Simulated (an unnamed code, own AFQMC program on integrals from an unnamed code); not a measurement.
**TaC2NH6Cl (doublet): quantum Monte Carlo beside coupled cluster as a fragment species, def2-SVP**

How near does AFQMC come to the top of the ladder for TaC2NH6Cl (doublet)?

The runs use the unnamed code, Gaussian basis, and an in-house AFQMC program on its integrals; all values are calculated; def2-SVP, frozen cores.

The runs, in order: PBE (unrestricted); r2SCAN (unrestricted); CCSD(T) on UHF; PBE0 (unrestricted); B3LYP (unrestricted); wB97M-V (unrestricted); CCSD(T) on UHF; B2PLYP (unrestricted); MP2 on UHF; PBE (unrestricted); r2SCAN (unrestricted); PBE0 (unrestricted); B3LYP (unrestricted); wB97M-V (unrestricted); B2PLYP (unrestricted); Phaseless AFQMC, CISD trial on UHF.

20 further runs of the same task are left out: 5 that didn't finish, 15 set aside as unsound or not needed.

### Step 1. What is computed

The geometry is a PBE0/def2-SVP stationary point (not a proven minimum). No spin-orbit coupling is included. Elements past krypton take def2 core potentials.

11 atoms, charge 0, spin multiplicity 2.

Atoms are counted from 1 here; the program's logs count them from 0.

Bond lengths: C1–N2 1.418 Å, C1–H6 1.104 Å, C1–H7 1.104 Å, C1–H8 1.104 Å, N2–Ta3 1.761 Å, Ta3–C4 2.146 Å, Ta3–Cl5 2.342 Å, C4–H9 1.105 Å, C4–H10 1.100 Å, C4–H11 1.114 Å. Angles: N2–C1–H6 111.1°, N2–C1–H7 111.6°, N2–C1–H8 111.0°, H6–C1–H7 107.8°, H6–C1–H8 107.5°, H7–C1–H8 107.6°, C1–N2–Ta3 172.2°, N2–Ta3–C4 105.5°, N2–Ta3–Cl5 118.0°, C4–Ta3–Cl5 124.8°, Ta3–C4–H9 112.3°, Ta3–C4–H10 117.7°, Ta3–C4–H11 102.8°, H9–C4–H10 109.0°, H9–C4–H11 107.6°, H10–C4–H11 106.7°.

### Step 2. PBE (unrestricted)

Input file in.yaml:

```yaml
crystal:
  periodic: [false, false, false]
  atoms:
    - {symbol: C, position_ang: [-0.474759, -2.694850, 0.446003]}
    - {symbol: N, position_ang: [-0.099399, -1.327784, 0.404339]}
    - {symbol: Ta, position_ang: [0.425522, 0.343255, 0.583210]}
    - {symbol: C, position_ang: [1.861613, 0.665286, -0.978206]}
    - {symbol: Cl, position_ang: [0.584152, 1.222166, 2.748617]}
    - {symbol: H, position_ang: [-0.655121, -3.089313, -0.569150]}
    - {symbol: H, position_ang: [-1.395479, -2.846292, 1.035871]}
    - {symbol: H, position_ang: [0.319777, -3.309298, 0.904155]}
    - {symbol: H, position_ang: [2.442867, 1.593298, -0.827399]}
    - {symbol: H, position_ang: [2.554141, -0.156763, -1.213379]}
    - {symbol: H, position_ang: [1.220786, 0.811194, -1.877462]}
basis:
  gaussian: {orbitals: def2-SVP}
magnetization: {spin_polarized: true, initial_magnetization: 1}
hamiltonian: {xc: {name: PBE}}
output: {orbitals: {seedname: orbitals}}
```

Launch:

```console
> dft run in.yaml --threads 1 --pin off --events-out ev --progress --plain --max-ram 8192MiB --backend cpu
```

The program printed:

```text
Functional definition: PBE
  name "PBE"
  cite "Perdew, Burke & Ernzerhof, Phys. Rev. Lett. 77, 3865 (1996) doi:10.1103/PhysRevLett.77.3865"
  parent pbe
  parameter kappa = 0.804
  parameter beta = 0.06672455060314922
  exchange = pbe_x(kappa = kappa, mu = beta*pi^2/3)
  correlation = pbe_c(beta = beta)
1335 factors; their error is unknown
mean field evaluation 1: about -17701.4395 eV, gradient 6.6e1 eV
mean field evaluation 2: about -17492.3734 eV, gradient 1.8e2 eV
mean field evaluation 4: about -17714.8776 eV, gradient 3.9e1 eV
mean field evaluation 8: about -17722.0473 eV, gradient 8.2e-1 eV
mean field evaluation 16: about -17721.9829 eV, gradient 2.0e-3 eV
mean field -17721.98285351 eV, -651.2708574751 hartree, gradient 5.8e-5 eV, S^2 0.755998; 0 other end points of the search recorded, 0 dependent functions left out
reference -17721.98290961 eV, -651.2708595368 hartree; 28, 27 occupied and 94, 95 virtual orbitals, 1335 factors
Total energy: -17721.98290961 eV, -651.2708595368 hartree
```

It took 6 s on 1 thread of AMD EPYC 7R13 (Zen 3), shared host; peak memory 5.3 GiB.

From the report: ⟨S²⟩ of the determinant 0.756 (pure doublet: 0.75).

### Step 3. r2SCAN (unrestricted)

Changes to in.yaml since step 2:

```diff
@@ -17,3 +17,2 @@
 magnetization: {spin_polarized: true, initial_magnetization: 1}
-hamiltonian: {xc: {name: PBE}}
-output: {orbitals: {seedname: orbitals}}
+hamiltonian: {xc: {name: r2SCAN}}
```

The command is unchanged.

The program printed:

```text
Functional definition: r2SCAN
  name "r2SCAN"
  cite "Furness, Kaplan, Ning, Perdew & Sun, J. Phys. Chem. Lett. 11, 8208 (2020) doi:10.1021/acs.jpclett.0c02405"
  cite "Furness, Kaplan, Ning, Perdew & Sun, J. Phys. Chem. Lett. 11, 9248 (2020) doi:10.1021/acs.jpclett.0c03077"
  parent r2scan
  parameter k0 = 0.174
  parameter k1 = 0.065
  parameter a1 = 4.9479
  exchange = r2scan_x(k0 = k0, k1 = k1, a1 = a1)
  correlation = r2scan_c
1335 factors; their error is unknown
mean field evaluation 1: about -17711.7641 eV, gradient 6.0e1 eV
mean field evaluation 2: about -17548.7020 eV, gradient 1.7e2 eV
mean field evaluation 4: about -17725.4608 eV, gradient 2.7e1 eV
mean field evaluation 8: about -17728.9374 eV, gradient 3.5e-1 eV
mean field evaluation 16: about -17728.8721 eV, gradient 2.3e-3 eV
mean field -17728.87206809 eV, -651.5240314411 hartree, gradient 4.6e-5 eV, S^2 0.758719; 0 other end points of the search recorded, 0 dependent functions left out
reference -17728.87209164 eV, -651.5240323067 hartree; 28, 27 occupied and 94, 95 virtual orbitals, 1335 factors
Total energy: -17728.87209164 eV, -651.5240323067 hartree
```

It took 16 s on 1 thread of AMD EPYC 7R13 (Zen 3), shared host; peak memory 5.3 GiB.

From the report: ⟨S²⟩ of the determinant 0.759 (pure doublet: 0.75).

### Step 4. CCSD(T) on UHF

Changes to in.yaml since step 3:

```diff
@@ -17,2 +17,2 @@
 magnetization: {spin_polarized: true, initial_magnetization: 1}
-hamiltonian: {xc: {name: r2SCAN}}
+correlation: {method: ccsd_t, electrons: outside_noble_gas, hamiltonian_folder: ham}
```

Launch:

```console
> dft run in.yaml --threads 1 --pin off --events-out ev --progress --plain --max-ram 24576MiB --backend cuda --devices 0, --max-vram 18GiB
```

The program printed, shortened:

```text
Functional definition: HF
  name "HF"
  cite "Fock, Z. Phys. 61, 126 (1930) doi:10.1007/BF01340294"
  parent pbe
[...]
1223 factors; integrals over basis functions are off by at most 1.4e-3 eV
[...]
mean field -17670.35069991 eV, -649.3734108277 hartree, gradient 9.7e-6 eV, S^2 0.840277; 8 other end points of the search recorded, 0 dependent functions left out
determinant -17670.35069991 eV, -649.3734108277 hartree, with singles and doubles -17691.16657324 eV, -650.1383800632 hartree
determinant -17669.09906124 eV, -649.3274139552 hartree, with singles and doubles -17689.77864887 eV, -650.0873747834 hartree
determinant -17667.75550458 eV, -649.2780391584 hartree, with singles and doubles -17687.25163239 eV, -649.9945086407 hartree
12 core orbitals not correlated: weight in the atoms' cores, before any rotation towards them, 0.985 or more for the frozen orbitals, at most 0.006 for the correlated occupied ones
reference -17670.35069991 eV, -649.3734108277 hartree; 16, 15 occupied and 94, 95 virtual orbitals, 1223 factors
second order -19.76497265 eV of doubles, -0.00000000 eV of singles
cycle   1  -20.81700299 eV  change   -1.1e-3 eV  update   3.3e-3
[...]
cycle   9  -20.82042300 eV  change    4.9e-6 eV  update   1.5e-5
perturbative correction -0.81738987 eV, -0.0300385237 hartree
Total energy: -17691.98851278 eV, -650.1685857841 hartree
```

Run time: 29 s. Hardware: 1 × NVIDIA H100 80GB HBM3 with 1 thread of AMD EPYC 7R13 (Zen 3), shared host; peak host memory 5.3 GiB.

From the report: ⟨S²⟩ of the determinant 0.840 (pure doublet: 0.75); correlation -21.6378 eV; T1 0.026; largest double amplitude 0.04.

This run also writes the integrals to the folder ham.

### Step 5. PBE0 (unrestricted)

Changes to in.yaml since step 4:

```diff
@@ -17,2 +17,3 @@
 magnetization: {spin_polarized: true, initial_magnetization: 1}
-correlation: {method: ccsd_t, electrons: outside_noble_gas, hamiltonian_folder: ham}
+hamiltonian: {xc: {name: PBE0}}
+output: {orbitals: {seedname: orbitals}}
```

Launch:

```console
> dft run in.yaml --threads 1 --pin off --events-out ev --progress --plain --max-ram 8192MiB --backend cpu
```

The program printed, shortened:

```text
Functional definition: PBE0
  name "PBE0"
  cite "Adamo & Barone, J. Chem. Phys. 110, 6158 (1999) doi:10.1063/1.478522"
  cite "Perdew, Burke & Ernzerhof, Phys. Rev. Lett. 77, 3865 (1996) doi:10.1103/PhysRevLett.77.3865"
  parent pbe
[...]
1223 factors; integrals over basis functions are off by at most 1.4e-3 eV
[...]
mean field -17722.11792346 eV, -651.2758212043 hartree, gradient 5.1e-5 eV, S^2 0.758285; 2 other end points of the search recorded, 0 dependent functions left out
reference -17722.11796590 eV, -651.2758227637 hartree; 28, 27 occupied and 94, 95 virtual orbitals, 1223 factors
Total energy: -17722.11796590 eV, -651.2758227637 hartree
```

Wall time 10 s (1 thread of AMD EPYC 7R13 (Zen 3), shared host); peak memory 5.3 GiB.

From the report: ⟨S²⟩ of the determinant 0.758 (pure doublet: 0.75).

### Step 6. B3LYP (unrestricted)

Changes to in.yaml since step 5:

```diff
@@ -17,3 +17,2 @@
 magnetization: {spin_polarized: true, initial_magnetization: 1}
-hamiltonian: {xc: {name: PBE0}}
-output: {orbitals: {seedname: orbitals}}
+hamiltonian: {xc: {name: B3LYP}}
```

Launched as before.

The program printed, shortened:

```text
Functional definition: B3LYP
  name "B3LYP"
  cite "Stephens, Devlin, Chabalowski & Frisch, J. Phys. Chem. 98, 11623 (1994) doi:10.1021/j100096a001"
  cite "Becke, Phys. Rev. A 38, 3098 (1988) doi:10.1103/PhysRevA.38.3098"
  cite "Lee, Yang & Parr, Phys. Rev. B 37, 785 (1988) doi:10.1103/PhysRevB.37.785"
  cite "Vosko, Wilk & Nusair, Can. J. Phys. 58, 1200 (1980) doi:10.1139/p80-159"
[...]
1223 factors; integrals over basis functions are off by at most 1.4e-3 eV
[...]
mean field -17731.98528543 eV, -651.6384400684 hartree, gradient 3.4e-5 eV, S^2 0.754556; 2 other end points of the search recorded, 0 dependent functions left out
reference -17731.98558247 eV, -651.6384509841 hartree; 28, 27 occupied and 94, 95 virtual orbitals, 1223 factors
Total energy: -17731.98558247 eV, -651.6384509841 hartree
```

It took 10 s on 1 thread of AMD EPYC 7R13 (Zen 3), shared host; peak memory 5.3 GiB.

From the report: ⟨S²⟩ of the determinant 0.755 (pure doublet: 0.75).

### Step 7. wB97M-V (unrestricted)

Changes to in.yaml since step 6:

```diff
@@ -17,2 +17,3 @@
 magnetization: {spin_polarized: true, initial_magnetization: 1}
-hamiltonian: {xc: {name: B3LYP}}
+hamiltonian: {xc: {name: wB97M-V}}
+output: {orbitals: {seedname: orbitals}}
```

The command is unchanged.

The program printed, shortened:

```text
Functional definition: wB97M-V
  name "wB97M-V"
  cite "Mardirossian & Head-Gordon, J. Chem. Phys. 144, 214110 (2016) doi:10.1063/1.4952647"
  cite "Becke, J. Chem. Phys. 107, 8554 (1997) doi:10.1063/1.475007"
  cite "Vydrov & Van Voorhis, J. Chem. Phys. 133, 244103 (2010) doi:10.1063/1.3521275"
  # Of w^i u^j: cxij and so on, Table III.
[...]
  gx(w, u) = 1 - cx + cx01*u + cx10*w
  gss(w, u) = css00 + css04*u^4 + css10*w + css20*w^2 + css43*w^4*u^3
  gos(w, u) = cos00 + cos10*w + (cos20 + cos21*u)*w^2 + (cos60 + cos61*u)*w^6
[...]
      + integral(e_c_pw_mod_opposite_spin*gos(b97_w_opposite, b97_u_opposite)) + vv10(b, c)
1223 factors; integrals over basis functions are off by at most 1.4e-3 eV
320 factors; integrals over basis functions are off by at most 3.2e-5 eV
[...]
mean field -17725.77703895 eV, -651.4102912183 hartree, gradient 6.6e-5 eV, S^2 0.755111; 2 other end points of the search recorded, 0 dependent functions left out
reference -17725.77710388 eV, -651.4102936045 hartree; 28, 27 occupied and 94, 95 virtual orbitals, 1223 factors
Total energy: -17725.77710388 eV, -651.4102936045 hartree
```

Wall time 43 s (1 thread of AMD EPYC 7R13 (Zen 3), shared host); peak memory 5.3 GiB.

From the report: ⟨S²⟩ of the determinant 0.755 (pure doublet: 0.75).

### Step 8. CCSD(T) on UHF

Changes to in.yaml since step 7:

```diff
@@ -15,5 +15,4 @@
 basis:
-  gaussian: {orbitals: def2-SVP}
+  gaussian: {orbitals: def2-TZVPP}
 magnetization: {spin_polarized: true, initial_magnetization: 1}
-hamiltonian: {xc: {name: wB97M-V}}
-output: {orbitals: {seedname: orbitals}}
+correlation: {method: ccsd_t, electrons: outside_noble_gas}
```

Launch:

```console
> dft run in.yaml --threads 1 --pin off --events-out ev --progress --plain --max-ram 24576MiB --backend cuda --devices 0, --max-vram 18GiB
```

The program printed, shortened:

```text
Functional definition: HF
  name "HF"
  cite "Fock, Z. Phys. 61, 126 (1930) doi:10.1007/BF01340294"
  parent pbe
[...]
1644 factors; integrals over basis functions are off by at most 1.1e-3 eV
[...]
mean field -17679.34575296 eV, -649.7039729303 hartree, gradient 5.6e-6 eV, S^2 0.826178; 10 other end points of the search recorded, 0 dependent functions left out
determinant -17679.34575296 eV, -649.7039729303 hartree, with singles and doubles -17705.21294542 eV, -650.6545747199 hartree
determinant -17678.08166563 eV, -649.6575185779 hartree, with singles and doubles -17703.90074288 eV, -650.6063521660 hartree
determinant -17676.78337376 eV, -649.6098072317 hartree, with singles and doubles -17701.35667984 eV, -650.5128595737 hartree
determinant -17676.35651028 eV, -649.5941202881 hartree, with singles and doubles -17701.10198733 eV, -650.5034997965 hartree
determinant -17676.16002296 eV, -649.5868995122 hartree, with singles and doubles -17700.72877108 eV, -650.4897843523 hartree
12 core orbitals not correlated: weight in the atoms' cores, before any rotation towards them, 0.984 or more for the frozen orbitals, at most 0.006 for the correlated occupied ones
reference -17679.34575296 eV, -649.7039729303 hartree; 16, 15 occupied and 247, 248 virtual orbitals, 1644 factors
second order -24.75432707 eV of doubles, -0.00000000 eV of singles
cycle   1  -25.53092410 eV  change    -1.6e0 eV  update   3.4e-2
[...]
cycle  10  -25.61039747 eV  change    2.8e-5 eV  update   3.0e-5
perturbative correction -1.30839104 eV, -0.0480824837 hartree
Total energy: -17706.26454146 eV, -650.6932201616 hartree
```

It took 67 s on 1 × NVIDIA H100 80GB HBM3 with 1 thread of AMD EPYC 7R13 (Zen 3), shared host; peak host memory 5.3 GiB.

From the report: ⟨S²⟩ of the determinant 0.826 (pure doublet: 0.75); correlation -26.9188 eV; T1 0.024; largest double amplitude 0.04.

### Step 9. B2PLYP (unrestricted)

Changes to in.yaml since step 8:

```diff
@@ -15,4 +15,5 @@
 basis:
-  gaussian: {orbitals: def2-TZVPP}
+  gaussian: {orbitals: def2-SVP}
 magnetization: {spin_polarized: true, initial_magnetization: 1}
-correlation: {method: ccsd_t, electrons: outside_noble_gas}
+hamiltonian: {xc: {name: B2PLYP}}
+correlation: {electrons: outside_noble_gas}
```

Launch:

```console
> dft run in.yaml --threads 1 --pin off --events-out ev --progress --plain --max-ram 8192MiB --backend cpu
```

The program printed, shortened:

```text
Functional definition: B2PLYP
  name "B2PLYP"
  cite "Grimme, J. Chem. Phys. 124, 034108 (2006) doi:10.1063/1.2148954"
  cite "Becke, Phys. Rev. A 38, 3098 (1988) doi:10.1103/PhysRevA.38.3098"
  cite "Lee, Yang & Parr, Phys. Rev. B 37, 785 (1988) doi:10.1103/PhysRevB.37.785"
[...]
1223 factors; integrals over basis functions are off by at most 1.4e-3 eV
[...]
mean field -17710.85969386 eV, -650.8620888973 hartree, gradient 5.8e-6 eV, S^2 0.760979; 3 other end points of the search recorded, 0 dependent functions left out
12 core orbitals not correlated: weight in the atoms' cores, before any rotation towards them, 0.990 or more for the frozen orbitals, at most 0.003 for the correlated occupied ones
reference -17710.85988255 eV, -650.8620958317 hartree; 16, 15 occupied and 94, 95 virtual orbitals, 1223 factors
second order -25.17218155 eV of doubles, -0.00000000 eV of singles
Total energy: -17717.65637157 eV, -651.1118621964 hartree
```

Wall time 18 s (1 thread of AMD EPYC 7R13 (Zen 3), shared host); peak memory 5.3 GiB.

From the report: ⟨S²⟩ of the determinant 0.761 (pure doublet: 0.75).

### Step 10. MP2 on UHF

Changes to in.yaml since step 9:

```diff
@@ -15,5 +15,4 @@
 basis:
-  gaussian: {orbitals: def2-SVP}
+  gaussian: {orbitals: "def2-QZVPP.json"}
 magnetization: {spin_polarized: true, initial_magnetization: 1}
-hamiltonian: {xc: {name: B2PLYP}}
-correlation: {electrons: outside_noble_gas}
+correlation: {method: mp2, electrons: outside_noble_gas}
```

Launch:

```console
> dft run in.yaml --threads 1 --pin off --events-out ev --progress --plain --max-ram 24576MiB --backend cuda --devices 0, --max-vram 18GiB
```

The program printed, shortened:

```text
Functional definition: HF
  name "HF"
  cite "Fock, Z. Phys. 61, 126 (1930) doi:10.1007/BF01340294"
  parent pbe
[...]
2995 factors; integrals over basis functions are off by at most 1.1e-3 eV
[...]
mean field -17679.89806512 eV, -649.7242700279 hartree, gradient 5.3e-6 eV, S^2 0.824621; 3 other end points of the search recorded, 0 dependent functions left out
12 core orbitals not correlated: weight in the atoms' cores, before any rotation towards them, 0.984 or more for the frozen orbitals, at most 0.006 for the correlated occupied ones
reference -17679.89806512 eV, -649.7242700279 hartree; 16, 15 occupied and 474, 475 virtual orbitals, 2995 factors
second order -26.46043169 eV of doubles, -0.00000000 eV of singles
Total energy: -17706.35849681 eV, -650.6966729569 hartree
```

Wall time 13 s (1 × NVIDIA H100 80GB HBM3 with 1 thread of AMD EPYC 7R13 (Zen 3), shared host); peak host memory 5.3 GiB.

From the report: ⟨S²⟩ of the determinant 0.825 (pure doublet: 0.75).

### Step 11. PBE (unrestricted)

Changes to in.yaml since step 10:

```diff
@@ -15,4 +15,5 @@
 basis:
-  gaussian: {orbitals: "def2-QZVPP.json"}
+  gaussian: {orbitals: def2-TZVP}
 magnetization: {spin_polarized: true, initial_magnetization: 1}
-correlation: {method: mp2, electrons: outside_noble_gas}
+hamiltonian: {xc: {name: PBE}}
+output: {orbitals: {seedname: orbitals}}
```

Same command.

The program printed:

```text
Functional definition: PBE
  name "PBE"
  cite "Perdew, Burke & Ernzerhof, Phys. Rev. Lett. 77, 3865 (1996) doi:10.1103/PhysRevLett.77.3865"
  parent pbe
  parameter kappa = 0.804
  parameter beta = 0.06672455060314922
  exchange = pbe_x(kappa = kappa, mu = beta*pi^2/3)
  correlation = pbe_c(beta = beta)
1372 factors; their error is unknown
mean field evaluation 1: about -17704.5597 eV, gradient 7.7e1 eV
mean field evaluation 2: about -17454.0594 eV, gradient 2.0e2 eV
mean field evaluation 4: about -17716.9058 eV, gradient 5.6e1 eV
mean field evaluation 8: about -17730.7379 eV, gradient 1.2e0 eV
mean field evaluation 16: about -17730.7140 eV, gradient 1.0e-2 eV
mean field -17730.71401990 eV, -651.5917219216 hartree, gradient 2.2e-5 eV, S^2 0.755934; 0 other end points of the search recorded, 0 dependent functions left out
reference -17730.71407766 eV, -651.5917240445 hartree; 28, 27 occupied and 178, 179 virtual orbitals, 1372 factors
Total energy: -17730.71407766 eV, -651.5917240445 hartree
```

Run time: 5 s. Hardware: 1 × NVIDIA H100 80GB HBM3 with 1 thread of AMD EPYC 7R13 (Zen 3), shared host; peak host memory 5.3 GiB.

From the report: ⟨S²⟩ of the determinant 0.756 (pure doublet: 0.75).

### Step 12. r2SCAN (unrestricted)

Changes to in.yaml since step 11:

```diff
@@ -17,3 +17,2 @@
 magnetization: {spin_polarized: true, initial_magnetization: 1}
-hamiltonian: {xc: {name: PBE}}
-output: {orbitals: {seedname: orbitals}}
+hamiltonian: {xc: {name: r2SCAN}}
```

Launched as before.

The program printed:

```text
Functional definition: r2SCAN
  name "r2SCAN"
  cite "Furness, Kaplan, Ning, Perdew & Sun, J. Phys. Chem. Lett. 11, 8208 (2020) doi:10.1021/acs.jpclett.0c02405"
  cite "Furness, Kaplan, Ning, Perdew & Sun, J. Phys. Chem. Lett. 11, 9248 (2020) doi:10.1021/acs.jpclett.0c03077"
  parent r2scan
  parameter k0 = 0.174
  parameter k1 = 0.065
  parameter a1 = 4.9479
  exchange = r2scan_x(k0 = k0, k1 = k1, a1 = a1)
  correlation = r2scan_c
1372 factors; their error is unknown
mean field evaluation 1: about -17715.6441 eV, gradient 7.1e1 eV
mean field evaluation 2: about -17507.6263 eV, gradient 1.9e2 eV
mean field evaluation 4: about -17731.3547 eV, gradient 3.7e1 eV
mean field evaluation 8: about -17737.6226 eV, gradient 5.6e-1 eV
mean field evaluation 16: about -17737.5969 eV, gradient 5.4e-3 eV
mean field -17737.59688750 eV, -651.8446626405 hartree, gradient 5.5e-5 eV, S^2 0.758689; 0 other end points of the search recorded, 0 dependent functions left out
reference -17737.59690674 eV, -651.8446633476 hartree; 28, 27 occupied and 178, 179 virtual orbitals, 1372 factors
Total energy: -17737.59690674 eV, -651.8446633476 hartree
```

Run time: 7.5 s. Hardware: 1 × NVIDIA H100 80GB HBM3 with 1 thread of AMD EPYC 7R13 (Zen 3), shared host; peak host memory 5.3 GiB.

From the report: ⟨S²⟩ of the determinant 0.759 (pure doublet: 0.75).

### Step 13. PBE0 (unrestricted)

Changes to in.yaml since step 12:

```diff
@@ -17,2 +17,3 @@
 magnetization: {spin_polarized: true, initial_magnetization: 1}
-hamiltonian: {xc: {name: r2SCAN}}
+hamiltonian: {xc: {name: PBE0}}
+output: {orbitals: {seedname: orbitals}}
```

Launched as before.

The program printed:

```text
Functional definition: PBE0
  name "PBE0"
  cite "Adamo & Barone, J. Chem. Phys. 110, 6158 (1999) doi:10.1063/1.478522"
  cite "Perdew, Burke & Ernzerhof, Phys. Rev. Lett. 77, 3865 (1996) doi:10.1103/PhysRevLett.77.3865"
  parent pbe
  parameter a = 0.25
  parameter kappa = 0.804
  parameter beta = 0.06672455060314922
  exchange = (1 - a)*pbe_x(kappa = kappa, mu = beta*pi^2/3) + a*exact_x
  correlation = pbe_c(beta = beta)
1455 factors; their error is unknown
mean field evaluation 1: about -17713.0430 eV, gradient 6.4e1 eV
mean field evaluation 2: about -17583.9236 eV, gradient 1.6e2 eV
mean field evaluation 4: about -17729.2936 eV, gradient 1.8e1 eV
mean field evaluation 8: about -17730.7464 eV, gradient 2.2e-1 eV
mean field evaluation 16: about -17730.7800 eV, gradient 2.1e-3 eV
mean field -17730.78004044 eV, -651.5941481319 hartree, gradient 5.8e-5 eV, S^2 0.758144; 2 other end points of the search recorded, 0 dependent functions left out
reference -17730.78008175 eV, -651.5941496499 hartree; 28, 27 occupied and 178, 179 virtual orbitals, 1455 factors
Total energy: -17730.78008175 eV, -651.5941496499 hartree
```

Wall time 9 s (1 × NVIDIA H100 80GB HBM3 with 1 thread of AMD EPYC 7R13 (Zen 3), shared host); peak host memory 5.3 GiB.

From the report: ⟨S²⟩ of the determinant 0.758 (pure doublet: 0.75).

(Continued in part 2 of 2.)
